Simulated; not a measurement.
# TiH₄+ (doublet): wave-function methods side by side, def2-SVP, part 2 of 3

Gaussian basis; def2-SVP, core rule «outside noble gas», up to 9 orbitals frozen.

## (6) CCSDT(Q) on ROHF

Contents of in.yaml:

```yaml
crystal:
  periodic: [false, false, false]
  atoms:
    - {symbol: Ti, position_ang: [0.000000, 0.000000, 0.000000]}
    - {symbol: H, position_ang: [0.260951, 0.293926, -1.936328]}
    - {symbol: H, position_ang: [0.260948, -0.293929, 1.936328]}
    - {symbol: H, position_ang: [-0.260951, -0.293926, -1.936328]}
    - {symbol: H, position_ang: [-0.260948, 0.293929, 1.936328]}
basis:
  gaussian: {orbitals: def2-SVP}
total_charge: 1
magnetization: {spin_polarized: false, initial_magnetization: 1}
correlation: {method: ccsdt_q, electrons: outside_noble_gas}
```

On the command line:

```console
$ dft run in.yaml --threads 1 --pin off --events-out ev --progress --plain --max-ram 3968MiB --backend cpu
```

The program printed:

```text
Functional definition: HF
  name "HF"
  cite "Fock, Z. Phys. 61, 126 (1930) doi:10.1007/BF01340294"
  parent pbe
  exchange = exact_x
  correlation = 0
1000 factors; integrals over basis functions are off by at most 1.3e-7 eV
mean field evaluation 1: about -23134.2610 eV, gradient 1.3e1 eV
mean field evaluation 2: about -23134.2969 eV, gradient 1.3e1 eV
mean field evaluation 4: about -23135.9469 eV, gradient 2.3e0 eV
mean field evaluation 8: about -23136.2523 eV, gradient 1.1e0 eV
mean field evaluation 16: about -23136.4064 eV, gradient 4.2e-1 eV
mean field evaluation 32: about -23136.4579 eV, gradient 5.9e-1 eV
mean field evaluation 64: about -23136.9335 eV, gradient 1.3e-8 eV
mean field evaluation 96: about -23133.5806 eV, gradient 6.4e0 eV
mean field evaluation 128: about -23134.2610 eV, gradient 1.3e1 eV
mean field evaluation 160: about -23136.4413 eV, gradient 5.4e-2 eV
mean field evaluation 192: about -23124.3487 eV, gradient 3.2e1 eV
mean field evaluation 224: about -23136.7845 eV, gradient 4.5e-2 eV
mean field evaluation 256: about -23135.8818 eV, gradient 4.0e-5 eV
mean field evaluation 288: about -23135.8818 eV, gradient 2.6e-6 eV
mean field evaluation 320: about -23136.8396 eV, gradient 5.5e-1 eV
mean field evaluation 352: about -23136.7894 eV, gradient 5.0e-2 eV
mean field evaluation 384: about -23136.7807 eV, gradient 7.8e-1 eV
mean field evaluation 416: about -23136.7037 eV, gradient 8.0e-1 eV
mean field evaluation 448: about -23136.9328 eV, gradient 3.3e-2 eV
mean field evaluation 480: about -23136.9151 eV, gradient 6.9e-1 eV
mean field evaluation 512: about -23136.9024 eV, gradient 6.6e-4 eV
mean field evaluation 544: about -23136.7547 eV, gradient 5.1e0 eV
mean field evaluation 576: about -23136.8581 eV, gradient 6.4e-2 eV
mean field evaluation 608: about -23136.9024 eV, gradient 1.4e-2 eV
mean field evaluation 640: about -23126.7509 eV, gradient 3.2e1 eV
mean field evaluation 672: about -23136.9219 eV, gradient 1.4e0 eV
mean field evaluation 704: about -23136.9025 eV, gradient 1.1e-2 eV
mean field evaluation 736: about -23136.8508 eV, gradient 8.9e-4 eV
mean field evaluation 768: about -23136.8508 eV, gradient 3.9e-3 eV
mean field evaluation 800: about -23136.9268 eV, gradient 6.5e-5 eV
mean field evaluation 832: about -23136.9021 eV, gradient 2.0e-2 eV
mean field evaluation 864: about -23136.5060 eV, gradient 8.1e-1 eV
mean field evaluation 896: about -23136.9012 eV, gradient 1.0e-2 eV
mean field evaluation 928: about -23131.6475 eV, gradient 2.4e1 eV
mean field evaluation 960: about -23136.4771 eV, gradient 2.6e-1 eV
mean field evaluation 992: about -23135.8159 eV, gradient 2.4e-3 eV
mean field evaluation 1024: about -23135.9728 eV, gradient 2.0e0 eV
mean field evaluation 1056: about -23136.8508 eV, gradient 1.7e-4 eV
mean field evaluation 1088: about -23136.2481 eV, gradient 1.3e0 eV
mean field evaluation 1120: about -23136.4780 eV, gradient 1.9e0 eV
mean field evaluation 1152: about -23136.4925 eV, gradient 3.6e-1 eV
mean field evaluation 1184: about -23133.3701 eV, gradient 3.1e0 eV
mean field evaluation 1216: about -23136.9335 eV, gradient 1.3e-3 eV
mean field evaluation 1248: about -23135.2357 eV, gradient 7.6e0 eV
mean field evaluation 1280: about -23136.7836 eV, gradient 4.5e-1 eV
mean field evaluation 1312: about -23135.2077 eV, gradient 1.7e1 eV
mean field evaluation 1344: about -23136.5181 eV, gradient 3.7e0 eV
mean field evaluation 1376: about -23136.8983 eV, gradient 2.7e-1 eV
mean field evaluation 1408: about -23136.3740 eV, gradient 3.3e-1 eV
mean field evaluation 1440: about -23136.4431 eV, gradient 2.3e-3 eV
mean field evaluation 1472: about -23135.8611 eV, gradient 1.3e0 eV
mean field evaluation 1504: about -23136.0093 eV, gradient 1.4e0 eV
mean field evaluation 1536: about -23136.3705 eV, gradient 1.0e0 eV
mean field evaluation 1568: about -23136.3830 eV, gradient 1.0e-2 eV
mean field evaluation 1600: about -23133.6229 eV, gradient 9.3e0 eV
mean field evaluation 1632: about -23133.1379 eV, gradient 1.6e0 eV
mean field evaluation 1664: about -23130.7012 eV, gradient 2.8e1 eV
mean field evaluation 1696: about -23136.4281 eV, gradient 3.2e-1 eV
mean field evaluation 1728: about -23136.8341 eV, gradient 8.5e-1 eV
mean field evaluation 1760: about -23131.1880 eV, gradient 4.7e0 eV
mean field evaluation 1792: about -23136.6370 eV, gradient 8.1e-4 eV
mean field evaluation 1824: about -23135.7285 eV, gradient 5.3e0 eV
mean field evaluation 1856: about -23136.3236 eV, gradient 3.5e0 eV
mean field evaluation 1888: about -23132.8196 eV, gradient 9.6e0 eV
mean field evaluation 1920: about -23135.0510 eV, gradient 3.8e-4 eV
mean field evaluation 1952: about -23133.0043 eV, gradient 2.0e1 eV
mean field evaluation 1984: about -23130.1434 eV, gradient 1.1e0 eV
mean field evaluation 2016: about -23135.2755 eV, gradient 7.4e0 eV
mean field evaluation 2048: about -23135.9214 eV, gradient 6.1e-2 eV
mean field evaluation 2080: about -23136.3645 eV, gradient 3.1e-1 eV
mean field evaluation 2112: about -23135.7631 eV, gradient 1.1e1 eV
mean field evaluation 2144: about -23133.3726 eV, gradient 3.2e0 eV
mean field evaluation 2176: about -23134.4536 eV, gradient 4.5e0 eV
mean field evaluation 2208: about -23135.2024 eV, gradient 1.8e0 eV
mean field evaluation 2240: about -23130.8535 eV, gradient 5.1e0 eV
mean field evaluation 2272: about -23131.1911 eV, gradient 8.6e0 eV
mean field evaluation 2304: about -23135.6909 eV, gradient 3.9e0 eV
mean field evaluation 2336: about -23136.7041 eV, gradient 7.5e-1 eV
mean field evaluation 2368: about -23136.3756 eV, gradient 2.8e-2 eV
mean field evaluation 2400: about -23135.9912 eV, gradient 1.1e0 eV
mean field evaluation 2432: about -23134.5083 eV, gradient 6.6e0 eV
mean field evaluation 2464: about -23134.5976 eV, gradient 2.0e0 eV
mean field evaluation 2496: about -23136.6688 eV, gradient 2.7e-1 eV
mean field evaluation 2528: about -23135.8818 eV, gradient 7.2e-2 eV
mean field evaluation 2560: about -23135.6939 eV, gradient 7.7e0 eV
mean field evaluation 2592: about -23136.8728 eV, gradient 5.8e-1 eV
mean field evaluation 2624: about -23136.5125 eV, gradient 5.4e-2 eV
mean field evaluation 2656: about -23136.2073 eV, gradient 6.9e-1 eV
mean field evaluation 2688: about -23136.7797 eV, gradient 3.3e-1 eV
mean field evaluation 2720: about -23134.1768 eV, gradient 5.4e-2 eV
mean field evaluation 2752: about -23133.7523 eV, gradient 5.5e0 eV
mean field evaluation 2784: about -23133.3466 eV, gradient 3.9e0 eV
mean field evaluation 2816: about -23135.8556 eV, gradient 9.1e-1 eV
mean field evaluation 2848: about -23136.3059 eV, gradient 1.8e0 eV
mean field evaluation 2880: about -23136.3830 eV, gradient 8.5e-2 eV
mean field evaluation 2912: about -23136.7845 eV, gradient 2.0e-2 eV
mean field evaluation 2944: about -23136.5037 eV, gradient 7.0e-1 eV
mean field evaluation 2976: about -23136.6831 eV, gradient 2.2e0 eV
mean field evaluation 3008: about -23134.1547 eV, gradient 6.7e-1 eV
mean field evaluation 3040: about -23133.3545 eV, gradient 2.1e0 eV
mean field evaluation 3072: about -23133.5040 eV, gradient 9.2e-1 eV
mean field evaluation 3104: about -23130.5281 eV, gradient 1.9e1 eV
mean field evaluation 3136: about -23135.3467 eV, gradient 1.0e1 eV
mean field evaluation 3168: about -23133.6748 eV, gradient 3.4e0 eV
mean field evaluation 3200: about -23130.8531 eV, gradient 1.7e1 eV
mean field evaluation 3232: about -23133.0299 eV, gradient 3.3e0 eV
mean field evaluation 3264: about -23136.7836 eV, gradient 1.2e-1 eV
mean field evaluation 3296: about -23125.3219 eV, gradient 2.5e1 eV
mean field evaluation 3328: about -23136.3829 eV, gradient 2.2e-1 eV
mean field evaluation 3360: about -23133.2256 eV, gradient 1.2e1 eV
mean field evaluation 3392: about -23135.9133 eV, gradient 2.6e-1 eV
mean field evaluation 3424: about -23135.4001 eV, gradient 5.6e0 eV
mean field evaluation 3456: about -23136.3830 eV, gradient 7.0e-5 eV
mean field evaluation 3488: about -23133.0361 eV, gradient 1.1e-1 eV
mean field evaluation 3520: about -23135.8562 eV, gradient 2.8e-1 eV
mean field evaluation 3552: about -23132.8472 eV, gradient 1.1e1 eV
mean field evaluation 3584: about -23134.1567 eV, gradient 1.0e0 eV
mean field evaluation 3616: about -23123.5750 eV, gradient 3.7e1 eV
mean field evaluation 3648: about -23136.4717 eV, gradient 1.1e0 eV
mean field evaluation 3680: about -23136.4431 eV, gradient 1.7e-3 eV
mean field evaluation 3712: about -23132.3638 eV, gradient 6.4e0 eV
mean field evaluation 3744: about -23135.6124 eV, gradient 4.2e0 eV
mean field evaluation 3776: about -23125.5402 eV, gradient 2.6e1 eV
mean field evaluation 3808: about -23135.8567 eV, gradient 1.7e-1 eV
mean field evaluation 3840: about -23133.0392 eV, gradient 6.8e-3 eV
mean field evaluation 3872: about -23136.2769 eV, gradient 1.2e0 eV
mean field evaluation 3904: about -23135.9623 eV, gradient 8.9e-1 eV
mean field evaluation 3936: about -23136.3386 eV, gradient 1.1e0 eV
mean field evaluation 3968: about -23136.3406 eV, gradient 2.5e-1 eV
mean field evaluation 4000: about -23136.9323 eV, gradient 1.7e-1 eV
mean field evaluation 4032: about -23136.7645 eV, gradient 4.8e-1 eV
mean field evaluation 4064: about -23136.2277 eV, gradient 2.5e0 eV
mean field evaluation 4096: about -23136.4240 eV, gradient 8.0e-1 eV
mean field evaluation 4128: about -23136.9335 eV, gradient 2.3e-4 eV
mean field evaluation 4160: about -23136.7845 eV, gradient 2.9e-3 eV
mean field evaluation 4192: about -23136.3768 eV, gradient 1.6e-1 eV
mean field evaluation 4224: about -23136.3884 eV, gradient 6.6e-1 eV
mean field evaluation 4256: about -23135.2505 eV, gradient 4.9e0 eV
mean field evaluation 4288: about -23133.5245 eV, gradient 2.2e1 eV
mean field evaluation 4320: about -23135.7976 eV, gradient 1.5e0 eV
mean field evaluation 4352: about -23136.6415 eV, gradient 1.9e0 eV
mean field evaluation 4384: about -23136.1402 eV, gradient 1.1e0 eV
mean field evaluation 4416: about -23136.9024 eV, gradient 2.8e-3 eV
mean field evaluation 4448: about -23136.6367 eV, gradient 1.1e-1 eV
mean field evaluation 4480: about -23136.7145 eV, gradient 4.1e-2 eV
mean field evaluation 4512: about -23136.2702 eV, gradient 1.6e0 eV
mean field evaluation 4544: about -23133.8101 eV, gradient 6.9e-4 eV
mean field evaluation 4576: about -23136.9268 eV, gradient 2.4e-6 eV
mean field evaluation 4608: about -23135.8815 eV, gradient 1.6e-4 eV
mean field -23136.93351122 eV, -850.2666237605 hartree, gradient 9.5e-10 eV, S^2 0.750000; 55 other end points of the search recorded, 0 dependent functions left out
[... 30 lines left out ...]
determinant -23136.93351122 eV, -850.2666237605 hartree, with singles and doubles -23140.28627375 eV, -850.3898355108 hartree
determinant -23136.92681064 eV, -850.2663775187 hartree, with singles and doubles -23140.28766269 eV, -850.3898865537 hartree
determinant -23136.90244225 eV, -850.2654819970 hartree, with singles and doubles -23140.25625516 eV, -850.3887323481 hartree
determinant -23136.85077109 eV, -850.2635831169 hartree, with singles and doubles -23140.21328110 eV, -850.3871530806 hartree
determinant -23136.84135935 eV, -850.2632372417 hartree, with singles and doubles -23140.18151188 eV, -850.3859855832 hartree
determinant -23136.78449483 eV, -850.2611475092 hartree, with singles and doubles -23140.12753555 eV, -850.3840019895 hartree
determinant -23136.71458447 eV, -850.2585783509 hartree, with singles and doubles -23140.25755910 eV, -850.3887802671 hartree
determinant -23136.63703377 eV, -850.2557284152 hartree, with singles and doubles -23140.17411733 eV, -850.3857138384 hartree
determinant -23136.51267675 eV, -850.2511583789 hartree, with singles and doubles -23139.99650678 eV, -850.3791867713 hartree
determinant -23136.44314657 eV, -850.2486031921 hartree, with singles and doubles -23139.92712415 eV, -850.3766370067 hartree
determinant -23136.44305197 eV, -850.2485997156 hartree, with singles and doubles -23139.92572555 eV, -850.3765856090 hartree
determinant -23136.40750400 eV, -850.2472933519 hartree, with singles and doubles -23139.99801440 eV, -850.3792421751 hartree
determinant -23136.38299478 eV, -850.2463926547 hartree, with singles and doubles -23139.97599651 eV, -850.3784330329 hartree
determinant -23136.37736637 eV, -850.2461858142 hartree, with singles and doubles -23139.88435220 eV, -850.3750651664 hartree
determinant -23136.37565501 eV, -850.2461229229 hartree, with singles and doubles -23139.85111726 eV, -850.3738438048 hartree
determinant -23135.92146391 eV, -850.2294317080 hartree, with singles and doubles -23139.36543565 eV, -850.3559953351 hartree
determinant -23135.88177816 eV, -850.2279732836 hartree, with singles and doubles -23139.13660324 eV, -850.3475858990 hartree
determinant -23135.88147497 eV, -850.2279621414 hartree, with singles and doubles -23139.13715281 eV, -850.3476060953 hartree
determinant -23135.85724295 eV, -850.2270716312 hartree, with singles and doubles -23139.30061663 eV, -850.3536132798 hartree
determinant -23135.81587324 eV, -850.2255513224 hartree, with singles and doubles -23139.14036925 eV, -850.3477242973 hartree
determinant -23135.05102808 eV, -850.1974437810 hartree, with singles and doubles -23138.76359764 eV, -850.3338781960 hartree
determinant -23134.17695717 eV, -850.1653222678 hartree, with singles and doubles -23136.96663002 eV, -850.2678408541 hartree
determinant -23134.17679706 eV, -850.1653163837 hartree, with singles and doubles -23136.96438227 eV, -850.2677582507 hartree
determinant -23133.84432671 eV, -850.1530983238 hartree, with singles and doubles -23137.05846053 eV, -850.2712155631 hartree
determinant -23133.81009296 eV, -850.1518402566 hartree, with singles and doubles -23137.00951096 eV, -850.2694166994 hartree
determinant -23133.45928377 eV, -850.1389482567 hartree, with singles and doubles -23136.69025652 eV, -850.2576843150 hartree
determinant -23136.93351122 eV, -850.2666237605 hartree, with singles and doubles -23140.27061891 eV, -850.3892602061 hartree
determinant -23136.92681064 eV, -850.2663775187 hartree, with no singles and doubles
determinant -23136.90244225 eV, -850.2654819970 hartree, with singles and doubles -23140.23388500 eV, -850.3879102599 hartree
determinant -23136.85077109 eV, -850.2635831169 hartree, with no singles and doubles
determinant -23136.84135935 eV, -850.2632372417 hartree, with singles and doubles -23140.17591173 eV, -850.3857797816 hartree
determinant -23136.78449483 eV, -850.2611475092 hartree, with singles and doubles -23140.10798585 eV, -850.3832835516 hartree
determinant -23136.71458447 eV, -850.2585783509 hartree, with singles and doubles -23140.24893957 eV, -850.3884635052 hartree
determinant -23136.63703377 eV, -850.2557284152 hartree, with singles and doubles -23140.16930778 eV, -850.3855370906 hartree
determinant -23136.51267675 eV, -850.2511583789 hartree, with no singles and doubles
determinant -23136.44314657 eV, -850.2486031921 hartree, with singles and doubles -23139.89230248 eV, -850.3753573338 hartree
determinant -23136.44305197 eV, -850.2485997156 hartree, with singles and doubles -23139.89243602 eV, -850.3753622415 hartree
determinant -23136.40750400 eV, -850.2472933519 hartree, with singles and doubles -23140.08162568 eV, -850.3823148332 hartree
determinant -23136.38299478 eV, -850.2463926547 hartree, with singles and doubles -23140.05555520 eV, -850.3813567607 hartree
determinant -23136.37736637 eV, -850.2461858142 hartree, with no singles and doubles
determinant -23136.37565501 eV, -850.2461229229 hartree, with singles and doubles -23139.88605123 eV, -850.3751276045 hartree
determinant -23136.92681064 eV, -850.2663775187 hartree, with singles and doubles -23140.25312368 eV, -850.3886172684 hartree
determinant -23136.85077109 eV, -850.2635831169 hartree, with singles and doubles -23140.17823857 eV, -850.3858652912 hartree
determinant -23136.51267675 eV, -850.2511583789 hartree, with singles and doubles -23139.95886146 eV, -850.3778033311 hartree
determinant -23136.37736637 eV, -850.2461858142 hartree, with singles and doubles -23139.84343408 eV, -850.3735614532 hartree
determinant -23135.92146391 eV, -850.2294317080 hartree, with singles and doubles -23139.31086159 eV, -850.3539897753 hartree
determinant -23135.88177816 eV, -850.2279732836 hartree, with singles and doubles -23139.08443471 eV, -850.3456687410 hartree
determinant -23135.88147497 eV, -850.2279621414 hartree, with singles and doubles -23139.08505912 eV, -850.3456916874 hartree
determinant -23135.85724295 eV, -850.2270716312 hartree, with singles and doubles -23139.24654067 eV, -850.3516260249 hartree
determinant -23135.81587324 eV, -850.2255513224 hartree, with singles and doubles -23139.06253128 eV, -850.3448638046 hartree
determinant -23135.05102808 eV, -850.1974437810 hartree, with singles and doubles -23138.67763456 eV, -850.3307191110 hartree
determinant -23134.17695717 eV, -850.1653222678 hartree, with singles and doubles -23136.94167048 eV, -850.2669236078 hartree
determinant -23134.17679706 eV, -850.1653163837 hartree, with singles and doubles -23136.93969683 eV, -850.2668510775 hartree
determinant -23133.84432671 eV, -850.1530983238 hartree, with singles and doubles -23137.02706690 eV, -850.2700618682 hartree
determinant -23133.81009296 eV, -850.1518402566 hartree, with singles and doubles -23136.97526401 eV, -850.2681581474 hartree
determinant -23133.45928377 eV, -850.1389482567 hartree, with singles and doubles -23136.64121480 eV, -850.2558820651 hartree
determinant -23136.92681064 eV, -850.2663775187 hartree, with no singles and doubles
determinant -23136.85077109 eV, -850.2635831169 hartree, with no singles and doubles
determinant -23136.51267675 eV, -850.2511583789 hartree, with no singles and doubles
determinant -23136.37736637 eV, -850.2461858142 hartree, with no singles and doubles
[... 1 line left out ...]
unrestricted determinant -23137.87034753 eV, -850.3010518599 hartree, S^2 1.7531
9 core orbitals not correlated: weight in the atoms' cores, before any rotation towards them, 0.998 or more for the frozen orbitals, at most 0.001 for the correlated occupied ones
[... 1 line left out ...]
second order -2.61555258 eV of doubles, -0.00302075 eV of singles
[... 341 lines left out ...]
the amplitudes didn't converge, or were refused; trying again from the screening CCSD amplitudes
[... 326 lines left out ...]
Error: SIGTERM received: run cancelled behind 5602 evaluations of the mean field
```

Wall time 8.5 min (1 thread of AMD EPYC 7R13, shared host).

The run was cut at its time limit; it gives no energy for the table.

## (7) CCSDT(Q) on UHF

Edit in.yaml of step 6 so:

```diff
@@ -11,3 +11,3 @@
 total_charge: 1
-magnetization: {spin_polarized: false, initial_magnetization: 1}
+magnetization: {spin_polarized: true, initial_magnetization: 1}
 correlation: {method: ccsdt_q, electrons: outside_noble_gas}
```

Launched as before.

The program printed, cut to the lines that bear on the results:

```text
Functional definition: HF
  name "HF"
  cite "Fock, Z. Phys. 61, 126 (1930) doi:10.1007/BF01340294"
  parent pbe
[...]
1000 factors; integrals over basis functions are off by at most 1.3e-7 eV
[...]
mean field -23137.87034753 eV, -850.3010518600 hartree, gradient 1.2e-10 eV, S^2 1.753149; 86 other end points of the search recorded, 0 dependent functions left out
determinant -23137.87034753 eV, -850.3010518600 hartree, with singles and doubles -23140.80002624 eV, -850.4087155666 hartree
[...]
second order -2.12544333 eV of doubles, -0.00000000 eV of singles
cycle   1  -2.59941745 eV  change   -4.7e-1 eV  update   5.9e-2
[...]
cycle 206  -3.32633830 eV  change   -7.1e-8 eV  update   3.0e-7
perturbative correction -0.01368961 eV, -0.0005030840 hartree
WARN: the results are in doubt because among natural orbitals full CI differs from the method by +0.991 eV
Total energy: -23141.21037544 eV, -850.4237956216 hartree
In doubt: among natural orbitals full CI differs from the method by +0.991 eV
```

Run time: 7.9 min. Hardware: 1 thread of AMD EPYC 7R13, shared host; peak memory 0.4 GiB.

From the report: ⟨S²⟩ of the determinant 1.753 (pure doublet: 0.75); correlation -3.3400 eV; T1 0.068; largest double amplitude 0.46. The determinant is far from a pure spin state, so its energy mixes those of several spin states (harmless only where they are near-degenerate, as at dissociation). Mind the lines of doubt at the end of the log.

[end of part 2 of 3]
